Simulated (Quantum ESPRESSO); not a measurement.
Set up this calculation in Quantum ESPRESSO 7.5, as the native input.

```
Task                : band structure
Functional          : PBEsol
Potentials or basis : GBRV 1.5 PBEsol
Cutoff              : 762 eV
Density cutoff      : 6095 eV
k mesh              : 8 × 8 × 8
Occupations         : fermi-dirac, width 0.05 eV
Spin                : no spin polarisation
Mixing beta         : 0.5
Most SCF iterations : 120
SCF threshold       : 4e-10 Ry
```

InAg:

```xyz
2
Lattice="3.4648 0.0000 0.0000 0.0000 3.4648 0.0000 0.0000 0.0000 3.4648" Properties=species:S:1:pos:R:3 pbc="T T T"
In    1.7324    1.7324    1.7324
Ag    0.0000    0.0000    0.0000
```

The cell comes from a database or a generator and needn't be the stable form of this composition.

These files were run (other wordings do the same):

pw.in

```
&CONTROL
  calculation = 'scf'
  prefix = 'pwscf'
  outdir = './tmp'
  pseudo_dir = './pseudo'
  tprnfor = .true.
  tstress = .true.
  disk_io = 'low'
/
&SYSTEM
  ibrav = 0
  nat = 2
  ntyp = 2
  ecutwfc = 56
  ecutrho = 448
  nbnd = 24
  occupations = 'smearing'
  smearing = 'fd'
  degauss = 0.00367493
/
&ELECTRONS
  conv_thr = 4d-10
  electron_maxstep = 120
  mixing_beta = 0.5
/
ATOMIC_SPECIES
In   114.8180 in_pbesol_v1.4.uspp.F.UPF
Ag   107.8682 ag_pbesol_v1.4.uspp.F.UPF
CELL_PARAMETERS angstrom
   3.4647886600    0.0000000000    0.0000000000
   0.0000000000    3.4647886600    0.0000000000
   0.0000000000    0.0000000000    3.4647886600
ATOMIC_POSITIONS crystal
In     0.5000000000    0.5000000000    0.5000000000
Ag     0.0000000000    0.0000000000    0.0000000000
K_POINTS automatic
8 8 8 0 0 0
```

bands.in

```
&CONTROL
  calculation = 'bands'
  prefix = 'pwscf'
  outdir = './tmp'
  pseudo_dir = './pseudo'
  disk_io = 'low'
  verbosity = 'high'
/
&SYSTEM
  ibrav = 0
  nat = 2
  ntyp = 2
  ecutwfc = 56
  ecutrho = 448
  nbnd = 24
  occupations = 'smearing'
  smearing = 'fd'
  degauss = 0.00367493
/
&ELECTRONS
  conv_thr = 1d-08
  electron_maxstep = 120
  mixing_beta = 0.5
  diago_full_acc = .true.
  startingwfc = 'random'
/
ATOMIC_SPECIES
In   114.8180 in_pbesol_v1.4.uspp.F.UPF
Ag   107.8682 ag_pbesol_v1.4.uspp.F.UPF
CELL_PARAMETERS angstrom
   3.4647886600    0.0000000000    0.0000000000
   0.0000000000    3.4647886600    0.0000000000
   0.0000000000    0.0000000000    3.4647886600
ATOMIC_POSITIONS crystal
In     0.5000000000    0.5000000000    0.5000000000
Ag     0.0000000000    0.0000000000    0.0000000000
K_POINTS crystal
60
 0.0000000000  0.0000000000  0.0000000000 1
 0.0000000000  0.0714285714  0.0000000000 1
 0.0000000000  0.1428571429  0.0000000000 1
 0.0000000000  0.2142857143  0.0000000000 1
 0.0000000000  0.2857142857  0.0000000000 1
 0.0000000000  0.3571428571  0.0000000000 1
 0.0000000000  0.4285714286  0.0000000000 1
 0.0000000000  0.5000000000  0.0000000000 1
 0.0714285714  0.5000000000  0.0000000000 1
 0.1428571429  0.5000000000  0.0000000000 1
 0.2142857143  0.5000000000  0.0000000000 1
 0.2857142857  0.5000000000  0.0000000000 1
 0.3571428571  0.5000000000  0.0000000000 1
 0.4285714286  0.5000000000  0.0000000000 1
 0.5000000000  0.5000000000  0.0000000000 1
 0.4545454545  0.4545454545  0.0000000000 1
 0.4090909091  0.4090909091  0.0000000000 1
 0.3636363636  0.3636363636  0.0000000000 1
 0.3181818182  0.3181818182  0.0000000000 1
 0.2727272727  0.2727272727  0.0000000000 1
 0.2272727273  0.2272727273  0.0000000000 1
 0.1818181818  0.1818181818  0.0000000000 1
 0.1363636364  0.1363636364  0.0000000000 1
 0.0909090909  0.0909090909  0.0000000000 1
 0.0454545455  0.0454545455  0.0000000000 1
 0.0000000000  0.0000000000  0.0000000000 1
 0.0357142857  0.0357142857  0.0357142857 1
 0.0714285714  0.0714285714  0.0714285714 1
 0.1071428571  0.1071428571  0.1071428571 1
 0.1428571429  0.1428571429  0.1428571429 1
 0.1785714286  0.1785714286  0.1785714286 1
 0.2142857143  0.2142857143  0.2142857143 1
 0.2500000000  0.2500000000  0.2500000000 1
 0.2857142857  0.2857142857  0.2857142857 1
 0.3214285714  0.3214285714  0.3214285714 1
 0.3571428571  0.3571428571  0.3571428571 1
 0.3928571429  0.3928571429  0.3928571429 1
 0.4285714286  0.4285714286  0.4285714286 1
 0.4642857143  0.4642857143  0.4642857143 1
 0.5000000000  0.5000000000  0.5000000000 1
 0.4545454545  0.5000000000  0.4545454545 1
 0.4090909091  0.5000000000  0.4090909091 1
 0.3636363636  0.5000000000  0.3636363636 1
 0.3181818182  0.5000000000  0.3181818182 1
 0.2727272727  0.5000000000  0.2727272727 1
 0.2272727273  0.5000000000  0.2272727273 1
 0.1818181818  0.5000000000  0.1818181818 1
 0.1363636364  0.5000000000  0.1363636364 1
 0.0909090909  0.5000000000  0.0909090909 1
 0.0454545455  0.5000000000  0.0454545455 1
 0.0000000000  0.5000000000  0.0000000000 1
 0.5000000000  0.5000000000  0.0000000000 1
 0.5000000000  0.5000000000  0.0625000000 1
 0.5000000000  0.5000000000  0.1250000000 1
 0.5000000000  0.5000000000  0.1875000000 1
 0.5000000000  0.5000000000  0.2500000000 1
 0.5000000000  0.5000000000  0.3125000000 1
 0.5000000000  0.5000000000  0.3750000000 1
 0.5000000000  0.5000000000  0.4375000000 1
 0.5000000000  0.5000000000  0.5000000000 1
```

Potentials or basis: GBRV 1.5 PBEsol.

Command:

```sh
$ OMP_NUM_THREADS=1 mpirun -n 2 pw.x -nk 2 -in pw.in > pw.out
$ OMP_NUM_THREADS=1 mpirun -n 2 pw.x -nk 2 -in bands.in > bands.out
```

It gave:

```
Pressure               : -3.0 GPa
Band gap on the k mesh : none (metal or under the smearing width)
```

Caveat: spin-orbit coupling is left out, which moves the levels of the heavy elements.

Run time: 30 s on 2 MPI ranks on Arm Neoverse V1, on a shared host, peak memory 0.28 GiB a rank.
